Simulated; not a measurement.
# Au (Gold) (100): surface energy and levels, part 2 of 2

This session takes Au (Gold) and sets out to cut the (100) surface, relax it and get its surface energy and levels.

DFT LDA, scalar-relativistic, plane waves, PAW.

## (5) All atoms of the slab relaxed

The COD entry's cell or inner coordinates are ideal or old and differ from later refinements, so a difference from it is no clean test against experiment.

File input.yaml:

```yaml
crystal:
  lattice:
    - [2.8625650284, 0.0, 0.0]
    - [0.0, 2.8625650284, 0.0]
    - [0.0, 0.0, 27.144834859]
  atoms:
    - { symbol: Au, position: [0.5, 0.5, 0.2762956577] }
    - { symbol: Au, position: [0.0, 0.0, 0.3508637718] }
    - { symbol: Au, position: [0.5, 0.5, 0.4254318859] }
    - { symbol: Au, position: [0.0, 0.0, 0.5] }
    - { symbol: Au, position: [0.5, 0.5, 0.5745681141] }
    - { symbol: Au, position: [0.0, 0.0, 0.6491362282] }
    - { symbol: Au, position: [0.5, 0.5, 0.7237043423] }
basis:
  ecutwfc: 420
kpoints:
  mp_grid: { grid: [12, 12, 1] }
hamiltonian:
  xc: lda
scf:
  occupations: { method: gaussian, width: 0.1 }
output:
  forces: true
  eigenvalues: true
  write_density: true
  write_potential: true
  elf: true
  volumetric_format: npy
relax:
  adjacent_minimum: "off"
  f_tol: 0.02
  max_steps: 60
efield:
  axis: 3
  dipole_correction: true
```

On the command line:

```console
> dft run input.yaml --threads 1 --pin off --max-ram 2560MiB --backend cpu --events-out ev --progress --plain --runs-dir out
```

Log:

```text
Warning: RAYON_NUM_THREADS=1 ignored (pool sized by the plan → 1); use --threads N
Engine: dft, aarch64-unknown-linux-gnu
Pseudopotentials: kind: paw
Pseudopotential: Au, paw, valence charge 19, recommended cutoff 420 eV (normal), Au.paw
Functional definition: SPW92
  exchange = slater_x
  correlation = pw_c
Crystal: 7 atoms, lattice volume = 222.432 Å³
Basis set: ecut = 420 eV, 4359 PW (Γ)
Bands: 80, of which v1, the nominal top of the filled ones, is band 67 counted from 1 (66 counted from 0)
Symmetry: 8 space group operations
k-points: 28 of 144
Non-local potential: Au, projectors of the file, l = 0: 3, l = 1: 2, l = 2: 2, l = 3: 1
PAW form: soft (Blöchl's): semilocal exchange-correlation on the pseudo side does not see the compensation charge
PAW frozen core: Au, regenerated for the run's functional, and the local potential with it (the file was generated under x = pbe(κ = 0.804, μ = 0.2195149727645171), c = pbe(β = 0.06672455060314922))
PAW one-centre angular grid: Au, 590 points (default); XC on 64 Gauss nodes
Initial density: superposition of atomic densities (neutral atoms: chi_scale 0, normalization atom), corrected by the library's trained network
Initial wavefunctions: pseudopotential atomic-orbital guess
Functional: x = slater, c = lda
SCF iter   1: F=—  HF=-90053.317827 eV  |F-HF|=—  |Δ(HF+E_count)|=         —  Δρ=7.60e-3  dr2=1.24e0  ethr=1.77e-3  p=0.000 e·Å  D=1.56e-13 V/Å  ΔV_dip=-0.00 eV  dr2_dipole=2.66e-7  V_vac-E_F(+/−)=4.94/4.94 eV  ⟨swp⟩=7.5  Hψ=9170  notcnv=0  defer=55
efield: sawtooth ramp at fractional position 0.9500 (placed from the atoms, in the widest stretch of the axis that holds none; the zero of the levels goes with the place), width 0.1000; the density the first Hamiltonian is built on has a dipole p = 0.000 e·Å; the dipole correction subtracts the counter field D = 1.56e-13 V/Å, which shifts the + side's vacuum level by -0.00 eV against the − side's; the planar-averaged density in the ramp window peaks in size at 2.1e-5 e/Å³
preconditioner: auto → LDOS  [metal: Δε(μ)=0.001 eV  Ē_g=9.523 eV  σ=0.100 eV  W_gap=0.01  n_scr=64 (ndim 8)  ℏωp=21.8 eV  f_vac=0.440  D(μ)=3.64/eV (n_scr^D=14)  β→1.0]
SCF iter   2: F=—  HF=-90053.268916 eV  |F-HF|=—  |Δ(HF+E_count)|=   4.89e-2  Δρ=3.96e-3  dr2=1.05e-1  ethr=9.32e-4  p=-0.000 e·Å  D=-4.12e-6 V/Å  ΔV_dip=0.00 eV  dr2_dipole=2.25e-7  V_vac-E_F(+/−)=5.38/5.38 eV  ⟨swp⟩=2.0  Hψ=2741  notcnv=0  defer=198
SCF iter   3: F=—  HF=-90053.264049 eV  |F-HF|=—  |Δ(HF+E_count)|=   4.87e-3  Δρ=2.46e-3  dr2=2.91e-2  ethr=7.91e-5  p=0.000 e·Å  D=1.09e-7 V/Å  ΔV_dip=-0.00 eV  dr2_dipole=4.99e-10  V_vac-E_F(+/−)=5.34/5.34 eV  ⟨swp⟩=2.2  Hψ=3347  notcnv=0  defer=198
SCF iter   4: F=—  HF=-90053.259524 eV  |F-HF|=—  |Δ(HF+E_count)|=   4.53e-3  Δρ=6.17e-4  dr2=1.27e-3  ethr=2.19e-5  p=-0.000 e·Å  D=-1.68e-6 V/Å  ΔV_dip=0.00 eV  dr2_dipole=7.98e-12  V_vac-E_F(+/−)=5.44/5.44 eV  ⟨swp⟩=2.1  Hψ=3055  notcnv=0  defer=189
SCF iter   5: F=—  HF=-90053.259282 eV  |F-HF|=—  |Δ(HF+E_count)|=   2.42e-4  Δρ=1.05e-4  dr2=5.24e-5  ethr=9.53e-7  p=-0.000 e·Å  D=-2.49e-7 V/Å  ΔV_dip=0.00 eV  dr2_dipole=3.38e-10  V_vac-E_F(+/−)=5.44/5.44 eV  ⟨swp⟩=2.6  Hψ=3594  notcnv=0  defer=135
iter 6 did not close the SCF: its close was put off until two iterations running show no level that it waits for move by more than its bar (scf_convergence_deferred on its scf_iter line)
SCF iter   6: F=-90053.259283 eV  HF=-90053.259285 eV  |F-HF|=1.62e-6  |Δ(HF+E_count)|=   3.12e-6  Δρ=4.43e-5  dr2=4.07e-6  ethr=7.52e-9  p=-0.000 e·Å  D=-1.89e-7 V/Å  ΔV_dip=0.00 eV  dr2_dipole=2.44e-10  V_vac-E_F(+/−)=5.44/5.44 eV  ⟨swp⟩=24.1  Hψ=26778  notcnv=0
iter 7 did not close the SCF: its close was put off until two iterations running show no level that it waits for move by more than its bar (scf_convergence_deferred on its scf_iter line)
SCF iter   7: F=-90053.259285 eV  HF=-90053.259286 eV  |F-HF|=2.82e-7  |Δ(HF+E_count)|=   8.16e-7  Δρ=1.31e-5  dr2=4.28e-7  ethr=3.06e-9  p=0.000 e·Å  D=1.86e-8 V/Å  ΔV_dip=-0.00 eV  dr2_dipole=5.10e-11  V_vac-E_F(+/−)=5.44/5.44 eV  ⟨swp⟩=14.1  Hψ=20048  notcnv=0
SCF iter   8: F=-90053.259286 eV  HF=-90053.259286 eV  |F-HF|=1.87e-8  |Δ(HF+E_count)|=   4.94e-8  Δρ=3.60e-6  dr2=3.38e-8  ethr=3.22e-10  p=-0.000 e·Å  D=-1.25e-8 V/Å  ΔV_dip=0.00 eV  dr2_dipole=1.37e-11  V_vac-E_F(+/−)=5.44/5.44 eV  ⟨swp⟩=10.8  Hψ=17806  notcnv=0
SCF 1 converged in 8 iterations: F = -90053.259286 eV  dr2 = 3.38e-8
relax step   1: F+E_penalty+E_count = -90053.25928565 eV  Δ(F+E_penalty+E_count) = +0.000e0 eV  max|allowed force component| = 1.756e-1 eV/Å  Δτ_max = 0.0000 Å  (8 SCF iters, dr2 threshold 1.00e-5 eV, accepted)
[... 14 lines left out ...]
relax step   2: F+E_penalty+E_count = -90053.25689576 eV  Δ(F+E_penalty+E_count) = +2.390e-3 eV  max|allowed force component| = 2.232e-1 eV/Å  Δτ_max = 0.0992 Å  (7 SCF iters, dr2 threshold 1.93e-6 eV, rejected (line search))
[... 14 lines left out ...]
relax step   3: F+E_penalty+E_count = -90053.26644705 eV  Δ(F+E_penalty+E_count) = -7.161e-3 eV  max|allowed force component| = 1.056e-2 eV/Å  Δτ_max = 0.0481 Å  (9 SCF iters, accepted)
WARN: The output density's exchange-correlation potential varies sharply where the density is thin. Do not read a vacuum level from v_tot or v_xc, or from such a field of the output density. On a cell that repeats whose density bears no net charge and no dipole along the vacuum's axis use v_es (v_loc + v_h of the components); under efield.dipole_correction with no amplitude use v_es + v_field, which holds any external_charges[].barrier, or the levels of the report's work_function block, which leave it out; under a non-zero efield.amplitude the vacuum is tilted and has no level; on a cell that repeats and bears such a dipole with no correction it is tilted too, and efield.dipole_correction with no amplitude gives each side of its ramp a level where efield: is served; in a cell that repeats whose density bears a net charge (total_charge, or a fill off its count) it is curved and has none; of a slab under crystal.periodic whose density bears no net charge use v_es, which has a level on each side, short of where the two are joined; of another it falls or rises all the way out and has none; of a slab beside external_charges read slab_vacuum_level instead, which it has where they leave it neutral. The grid or the basis barely resolves most such structure, and the values can differ between equally converged runs; as a rule a tighter scf.convergence.dr2_threshold does not remove it. Where the density itself ripples (under the LDA too) a higher basis.ecutwfc lessens it. The files hold the spikes' plane waves up to the density's cutoff. Files: v_tot_of_output_density and the like, and their columns of v_z.tsv (output.write_potential); v_xc_of_output_density and the like, and their columns of v_comp_z.tsv (output.write_potential_components). Measured: with its Gaussian average of σ = 0.25 Å subtracted twice, the exchange-correlation potential is over 0.1 eV at 92 of the grid points where the equally averaged density (valence and model cores) is under 1e-3 e/Å³, and 0.271 eV at the most among them, at an averaged density of 1.4e-4 e/Å³. The input density's (outcome.potential() and, of a run that writes arrays, v_tot and v_xc) is over 0.1 eV, so measured, at 92 points of its own thin density, 0.271 eV at the most. See output.write_potential in the manual, Limitations
SCF converged after 9 iterations
Free energy (F): -90053.266447 eV
Harris-Foulkes:  -90053.266447 eV  (|F-HF|=4.37e-11)
Internal energy: -90053.251262 eV  (E = F + TS)
E sigma→0 (E₀):  -90053.258854 eV
Entropy (-TS):   -0.015185 eV (-2.169 meV/atom)
Fermi energy:    8.344898 eV
Dipole field:    D = -0.000000 V/Å  (p = -0.000000 e·Å, saw-weighted, corrected)
Work function:   Φ+ = 5.4251 eV   Φ− = 5.4251 eV
Levels:          The Fermi level and band energies are counted from a zero that moves with the ramp; work functions are not
--- Per-component energies (eV) ---
  E_band       = -3078.253774
  E_kinetic    = 4236.916838
  E_local      = -219094.669815  (includes V_loc(G=0)·N_el)
  E_nonlocal   = 570.050590
  E_hartree    = 107852.069577
  E_xc         = -1586.114209
  E_vxc        = -1923.955792  (∫ρ·V_xc dr)
  E_paw        = -65964.741036  (= ΣΔE_a)
  E_vpaw       = -2570.741356  (= ΣTr[D̂ρ^β])
  E_aug_tail   = 0.009526  (compensation charges beyond the density's cutoff)
  E_efield     = 0.000000  (sawtooth field / dipole correction)
  E_vefield    = 0.000000  (∫n·V_field dr)
  E_ewald      = 83929.568244
  E_core_change = 3.659024  (= ΣΔE_core)
  E_smearing   = -0.015185  (= −TS)
  E_closure    = -0.000000  (closes the sum)
  Σ components = -90053.266447   (vs F -90053.266447, Δ=0.00e0)
--- Forces (eV/Å), atoms counted from 1 ---
  atom   1  Au     0.00000000     0.00000000    -0.00526514
  atom   2  Au     0.00000000     0.00000000     0.01055799
  atom   3  Au     0.00000000     0.00000000    -0.00071308
  atom   4  Au    -0.00000000     0.00000000     0.00000011
  atom   5  Au    -0.00000000     0.00000000     0.00071312
  atom   6  Au     0.00000000     0.00000000    -0.01055784
  atom   7  Au    -0.00000000     0.00000000     0.00526487
  max |Σ_I F_I| component: 2.96e-8 eV/Å
--- Band table (eV; the first three rows and the last of 28) ---
  k-point 0: bands = ["-97.3688", "-97.3594", "-97.3551", "-97.3309", "-97.3309", "-96.8027", "-96.8027", "-48.7973", "-48.7462", "-48.6856", "-48.6673", "-48.6673", "-48.6416", "-48.6416", "-48.6276", "-48.6147", "-48.6147", "-48.5926", "-48.5892", "-48.5892", "-48.5803", "-48.5803", "-48.0870", "-48.0870", "-48.0870", "-48.0870", "-48.0807", "-48.0807", "-1.7044", "-1.0564", "-0.0911", "0.8862", "1.0528", "1.3999", "1.5247", "1.6170", "1.6602", "2.0559", "2.5433", "3.0287", "3.4011", "3.5196", "3.5908", "3.5908", "3.9273", "3.9273", "4.4113", "4.4445", "4.4445", "4.5712", "5.0222", "5.0374", "5.1026", "5.1026", "5.1539", "5.2825", "5.3300", "5.5841", "5.8084", "5.8084", "5.8856", "6.1694", "6.3981", "6.3981", "6.4674", "6.4852", "6.6776", "6.6776", "6.7494", "8.6912", "9.5301", "13.4753", "13.8488", "14.5941", "16.1385", "16.1580", "18.4170", "18.7239", "18.7239", "18.9119"]
[... 3 lines left out ...]
--- Relaxed structure (3 steps of the walk, 2 accepted, 0 SCFs on fresh bases) ---
  F+E_penalty+E_count = -90053.26644705 eV   max|allowed force component| = 1.056e-2 eV/Å
  atoms:
    - { symbol: Au, position: [0.5, 0.5, 0.2780663693741726] }
    - { symbol: Au, position: [-5.706774434491213e-36, 0.0, 0.35118197844581855] }
    - { symbol: Au, position: [0.5, 0.5, 0.4256075852263637] }
    - { symbol: Au, position: [1.1113192319798677e-35, 0.0, 0.4999999991930714] }
    - { symbol: Au, position: [0.5, 0.5, 0.5743924137100642] }
    - { symbol: Au, position: [2.7032089426537324e-36, 0.0, 0.6488180213872582] }
    - { symbol: Au, position: [0.5, 0.5, 0.7219336326632513] }
```

Wall time 4 min (1 thread of Arm Neoverse V1, shared host); peak memory 0.6 GiB.

The steps of the relaxation:

```csv
step,energy from step 1 (eV/cell),largest force component (eV/Å)
1,0.0000,0.1756
2,0.0024,0.2232
3,-0.0072,0.0106
```

Step 1 is the start. Step 2 was tried and not accepted.

This gives work function 5.43 eV.

Plane-averaged electrostatic potential energy of an electron across the slab, counted from the Fermi level:

(z (Å), V (eV)): (1.70, 5.43), (2.26, 5.43), (2.54, 5.43), (3.11, 5.43), (3.68, 5.42), (4.24, 5.42), (4.52, 5.41), (5.09, 5.37), (5.66, 5.15), (5.94, 4.81), (6.50, 2.21), (7.07, -9.26), (7.63, -14.09), (7.92, -11.61), (8.48, -2.06), (9.05, -10.08), (9.33, -13.90), (9.90, -12.06), (10.46, -2.01), (11.03, -9.24), (11.31, -13.52), (11.88, -12.62), (12.44, -2.41), (12.72, -2.92), (13.29, -13.12), (13.86, -13.12), (14.42, -2.92), (14.70, -2.41), (15.27, -12.62), (15.83, -13.52), (16.12, -9.24), (16.68, -2.01), (17.25, -12.06), (17.81, -13.90), (18.10, -10.08), (18.66, -2.06), (19.23, -11.61), (19.51, -14.09), (20.08, -9.26), (20.64, 2.21), (21.21, 4.81), (21.49, 5.15), (22.06, 5.37), (22.62, 5.41), (22.90, 5.42), (23.47, 5.42), (24.03, 5.43), (24.60, 5.43), (24.88, 5.43), (25.45, 5.43)

Density in a lattice plane of the grid's cell (edges 2.86 and 27.14 Å, at 0.500 of the third edge), which holds Au.

Ten even steps from '0' (0.00 e/Å³) to '9' (5.44 e/Å³):
```
000000
000000
000000
000000
002520
005950
000000
003730
004740
000000
004740
003730
000000
005950
002520
000000
000000
000000
000000
000000
```
Columns run along the first of these edges and rows up along the second, over one cell in 6 and 20 even steps from the bottom left corner. Atoms in the plane (fractional): Au at (0.50, 0.28), Au at (0.50, 0.43), Au at (0.50, 0.57), Au at (0.50, 0.72).

ELF in the same plane.

Ten even steps from ' ' (0.00) to '@' (0.55):
```
            
            
            
    ......  
--++##@@##++
--==%%@@%%==
----::..::--
--==##@@##==
--==%%@@%%==
----::..::--
--==%%@@%%==
--==##@@##==
----::..::--
--==%%@@%%==
--++##@@##++
    ......  
            
            
            
            
```
Columns run along the first of these edges and rows up along the second, over one cell in 6 and 20 even steps from the bottom left corner. Atoms in the plane (fractional): Au at (0.50, 0.28), Au at (0.50, 0.43), Au at (0.50, 0.57), Au at (0.50, 0.72).

Both are smooth fields of the valence electrons: close to the nuclei they are not physical.

## (6) What the (100) slab gives

The surface energy is (E_slab − N·E_bulk) / 2A, with N = 7 atoms and A = 8.19 Å².

|  | as cut | relaxed |
| --- | --- | --- |
| surface energy, mean of both faces | 1.38 J/m² | 1.37 J/m² |
| work function | 5.44 eV | 5.43 eV |
| dipole along +c (e·Å/cell) | 0.000 | 0.000 |

How the layers moved (bottom to top):

| plane | atoms | spacing to the next, as cut (Å) | relaxed (Å) | change (%) | rumpling (Å) |
| --- | --- | --- | --- | --- | --- |
| 1 | Au | 2.024 | 1.985 | -1.9 | 0.000 |
| 2 | Au | 2.024 | 2.020 | -0.2 | 0.000 |
| 3 | Au | 2.024 | 2.019 | -0.2 | 0.000 |
| 4 | Au | 2.024 | 2.019 | -0.2 | 0.000 |
| 5 | Au | 2.024 | 2.020 | -0.2 | 0.000 |
| 6 | Au | 2.024 | 1.985 | -1.9 | 0.000 |
| 7 | Au |  |  |  | 0.000 |

## (7) What came out

The summary covers parts 1 to 2.

| quantity | value |
| --- | --- |
| surface energy, (100), cut with Au on top | 1.37 J/m² |
| work function, (100), cut with Au on top | 5.43 eV |

**Reading.** The outermost spacing of (100) contracts by 1.9 %, and relaxation gains 0.006 J/m² a face. The runs treat Au without spin-orbit coupling.
